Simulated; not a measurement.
**TiSi2: rattled cells**

This session takes TiSi2 and sets out to see what random moves of the atoms cost.

Program: an electronic-structure code. Level of theory: DFT PBEsol, scalar-relativistic, plane waves, PAW. These are calculated values, not measurements.

1 further run of the same task is left out (set aside as unsound or not needed). Runs told in other sessions of the task aren't counted.

**1. The system as given**

The structure is orthorhombic, space group Fddd (No. 70). The conventional cell has a = 4.762 Å, b = 8.182 Å, c = 8.496 Å, α = 90.00°, β = 90.00°, γ = 90.00°. Ti (site symmetry 222) has 10 Si at 2.53 to 2.75 Å in its first shell of neighbours. Si (site symmetry 2) is surrounded by 5 Si at 2.52 to 2.77 Å and 5 Ti at 2.53 to 2.75 Å.

Structure file:

```
Ti Si
1.0
     0.00000    4.09106    4.24805
     2.38088    0.00000    4.24805
     2.38088    4.09106    0.00000
Ti Si
2 4
Direct
  0.75000 0.75000 0.75000
  0.50000 0.50000 0.50000
  0.08617 0.41383 0.08617
  0.41383 0.08617 0.41383
  0.16383 0.83617 0.16383
  0.83617 0.16383 0.83617
```

This cell was relaxed beforehand with the same method: volume 13.79 Å³/atom, gap on the mesh none (metal).

**2. Zero of energy**

The reference gives a free energy of -7437.8024 eV, pressure -0.01 GPa, largest force 0.005 eV/Å and gap on the mesh none (metal). It was computed beforehand with the settings of the runs below.

**3. Setting up rattled cells**

All atoms are moved at random with no net shift, in some cells together with a random strain.

**4. Point rms move = 0.413 Å**

File input.yaml:

```yaml
crystal:
  lattice:
    - [0.0, 4.0910612953, 4.2480470636]
    - [2.3808780418, 0.0, 4.2480470636]
    - [2.3808780418, 4.0910612953, 0.0]
  atoms:
    - { symbol: Ti, position: [0.6366477348, 0.8791097228, 0.8639382804] }
    - { symbol: Ti, position: [0.5339266279, 0.4310218964, 0.5047097844] }
    - { symbol: Si, position: [0.0657804779, 0.380450129, 0.0553355764] }
    - { symbol: Si, position: [0.4520436339, 0.1267813635, 0.4396099467] }
    - { symbol: Si, position: [0.2679652231, 0.7362618855, 0.0785330771] }
    - { symbol: Si, position: [0.7936363024, 0.1963750028, 0.807873335] }
basis:
  ecutwfc: 420
kpoints:
  mp_grid: { grid: [14, 14, 14] }
hamiltonian:
  xc: pbesol
scf:
  occupations: { method: gaussian, width: 0.15 }
output:
  forces: true
  stress: true
  eigenvalues: true
```

On the command line:

```bash
dft run input.yaml --threads 2 --pin off --max-ram 5120MiB --backend cpu --events-out ev --progress --plain --runs-dir out
```

Output, shortened:

```text
Warning: RAYON_NUM_THREADS=2 ignored (pool sized by the plan → 2); use --threads N
[...]
Pseudopotentials: kind: paw
Pseudopotential: Ti, paw, valence charge 12, recommended cutoff 420 eV (normal), Ti.paw
Pseudopotential: Si, paw, valence charge 4, recommended cutoff 420 eV (normal), Si.paw
Functional definition: PBEsol
[...]
Crystal: 6 atoms, lattice volume = 82.755 Å³
Basis set: ecut = 420 eV, 1601 PW (Γ), exchange–correlation on 80×72×64 points (8 copies of the dense FFT grid, shifted against one another)
Bands: 26, of which v1, the nominal top of the filled ones, is band 20 counted from 1 (19 counted from 0)
Symmetry: 1 space group operations
Space group: P1 (ITA 1), of the structure as read, at distance tolerance 4.4e-5 Å
k-points: 1376 of 2744 (time reversal used)
[...]
SCF iter   1: F=—  HF=-7430.926588 eV  |F-HF|=—  |Δ(HF+E_count)|=         —  Δρ=7.36e-3  dr2=3.13e-2  ethr=1.77e-3  ⟨swp⟩=5.5  Hψ=175232  notcnv=0
[...]
SCF iter   6: F=-7430.917480 eV  HF=-7430.917480 eV  |F-HF|=1.60e-8  |Δ(HF+E_count)|=   1.28e-7  Δρ=5.92e-6  dr2=3.03e-8  ethr=2.50e-10  ⟨swp⟩=8.3  Hψ=157763  notcnv=0
[...]
SCF converged after 6 iterations
Free energy (F): -7430.917480 eV
[...]
E sigma→0 (E₀):  -7430.899935 eV
Entropy (-TS):   -0.035088 eV (-5.848 meV/atom)
Fermi energy:    12.739865 eV
[...]
--- Forces (eV/Å), atoms counted from 1 ---
  atom   1  Ti    -6.00407092     2.47943668    -2.09179184
  atom   2  Ti     5.54849775    -1.23617737     7.39494182
  atom   3  Si     2.20949201    -0.70123637     0.48136848
  atom   4  Si    -5.22453576    -3.87064282    -7.99752267
  atom   5  Si     4.33771393    -1.54650407    -2.61157803
  atom   6  Si    -0.86709071     4.87506826     4.82461551
[...]
--- Stress (GPa, compression-positive) ---
       26.501369       0.430662      12.846085
        0.430665      21.902363      18.112523
       12.846086      18.112519      44.413499
  P = ⅓ Tr σ = 30.9391 GPa (309.391 kbar)
--- Band table (eV; the first three rows and the last of 1376) ---
  k-point 0: bands = ["-43.0399", "-42.8851", "-19.7798", "-19.6659", "-19.6008", "-19.5037", "-19.3607", "-19.2287", "0.0222", "4.4689", "6.7182", "7.8538", "8.3705", "8.7792", "9.2753", "9.8274", "10.0725", "10.7700", "11.4477", "11.7223", "11.9216", "14.1032", "14.2179", "14.6451", [...]
[...]
```

It took 71 s on 2 threads of Intel Xeon 6975P-C (Granite Rapids), shared host; peak memory 2.4 GiB.

**5. Point rms move = 0.199 Å**

File input.yaml:

```yaml
crystal:
  lattice:
    - [0.0206696328, 4.1553436637, 4.3005694827]
    - [2.3987062217, 0.0593354461, 4.2550113546]
    - [2.3754604944, 4.0945090059, 0.0701711126]
  atoms:
    - { symbol: Ti, position: [0.7696873654, 0.7571393465, 0.7120381987] }
    - { symbol: Ti, position: [0.5377606874, 0.4606820113, 0.5324846074] }
    - { symbol: Si, position: [0.0403149433, 0.4436849432, 0.065373478] }
    - { symbol: Si, position: [0.4150626793, 0.0782557363, 0.4314421189] }
    - { symbol: Si, position: [0.1213851589, 0.8646188848, 0.176761826] }
    - { symbol: Si, position: [0.8657891657, 0.1456190779, 0.8318997709] }
basis:
  ecutwfc: 420
kpoints:
  mp_grid: { grid: [14, 14, 14] }
hamiltonian:
  xc: pbesol
scf:
  occupations: { method: gaussian, width: 0.15 }
output:
  forces: true
  stress: true
  eigenvalues: true
```

On the command line:

```bash
dft run input.yaml --threads 2 --pin off --max-ram 5120MiB --backend cpu --events-out ev --progress --plain --runs-dir out
```

Output, shortened:

```text
Warning: RAYON_NUM_THREADS=2 ignored (pool sized by the plan → 2); use --threads N
[...]
[... 4 set-up lines as earlier in the session ...]
[...]
Crystal: 6 atoms, lattice volume = 82.573 Å³
Basis set: ecut = 420 eV, 1599 PW (Γ), exchange–correlation on 80×72×64 points (8 copies of the dense FFT grid, shifted against one another)
Bands: 26, of which v1, the nominal top of the filled ones, is band 20 counted from 1 (19 counted from 0)
[... 2 set-up lines as earlier in the session ...]
k-points: 1376 of 2744 (time reversal used)
[...]
SCF iter   1: F=—  HF=-7436.499660 eV  |F-HF|=—  |Δ(HF+E_count)|=         —  Δρ=5.22e-3  dr2=3.26e-2  ethr=1.77e-3  ⟨swp⟩=5.9  Hψ=177081  notcnv=0
[...]
SCF iter   6: F=-7436.491118 eV  HF=-7436.491118 eV  |F-HF|=2.28e-8  |Δ(HF+E_count)|=   2.73e-7  Δρ=6.03e-6  dr2=4.08e-8  ethr=2.50e-10  ⟨swp⟩=9.0  Hψ=156793  notcnv=0
[...]
SCF converged after 6 iterations
Free energy (F): -7436.491118 eV
[...]
E sigma→0 (E₀):  -7436.478836 eV
Entropy (-TS):   -0.024564 eV (-4.094 meV/atom)
Fermi energy:    12.814920 eV
[...]
--- Forces (eV/Å), atoms counted from 1 ---
  atom   1  Ti     1.42797025     0.97232039    -2.58262985
  atom   2  Ti     1.17071451    -2.56580813    -0.68123279
  atom   3  Si    -0.43096883     1.68006971     1.06961974
  atom   4  Si    -0.39681088    -0.64014035     0.69135426
  atom   5  Si    -2.16271246     1.16441606     1.84921555
  atom   6  Si     0.39180535    -0.61092007    -0.34634086
[...]
--- Stress (GPa, compression-positive) ---
        4.492810       0.680125      -8.186413
        0.680123       9.006489      -4.287508
       -8.186412      -4.287512       6.752637
  P = ⅓ Tr σ = 6.7506 GPa (67.506 kbar)
--- Band table (eV; the first three rows and the last of 1376) ---
[... band rows left out ...]
[...]
```

It took 74 s on 2 threads of Intel Xeon 6975P-C (Granite Rapids), shared host; peak memory 2.4 GiB.

**6. The scan collected**

Collected from the runs (energy zero: the undisturbed cell):

| rms move (Å) | ΔE (meV/atom) | largest force (eV/Å) | shortest distance (Å) | pressure (GPa) |
| --- | --- | --- | --- | --- |
| 0.000 | 0.0 | 0.01 | 2.52 | 0.0 |
| 0.199 | 218.6 | 3.11 | 2.30 | 6.8 |
| 0.413 | 1147.5 | 10.31 | 1.96 | 30.9 |

**7. Outcome**

```
      quantity                                      value
costliest cell  1147.5 meV/atom at an rms move of 0.413 Å
```

What this shows: The cost runs from 218.6 to 1147.5 meV/atom. Energy over the square of the rms move lies between 5.5 and 6.7 eV/Å² per atom; a harmonic solid under isotropic random moves would keep it roughly constant, while strain and close contacts change it.
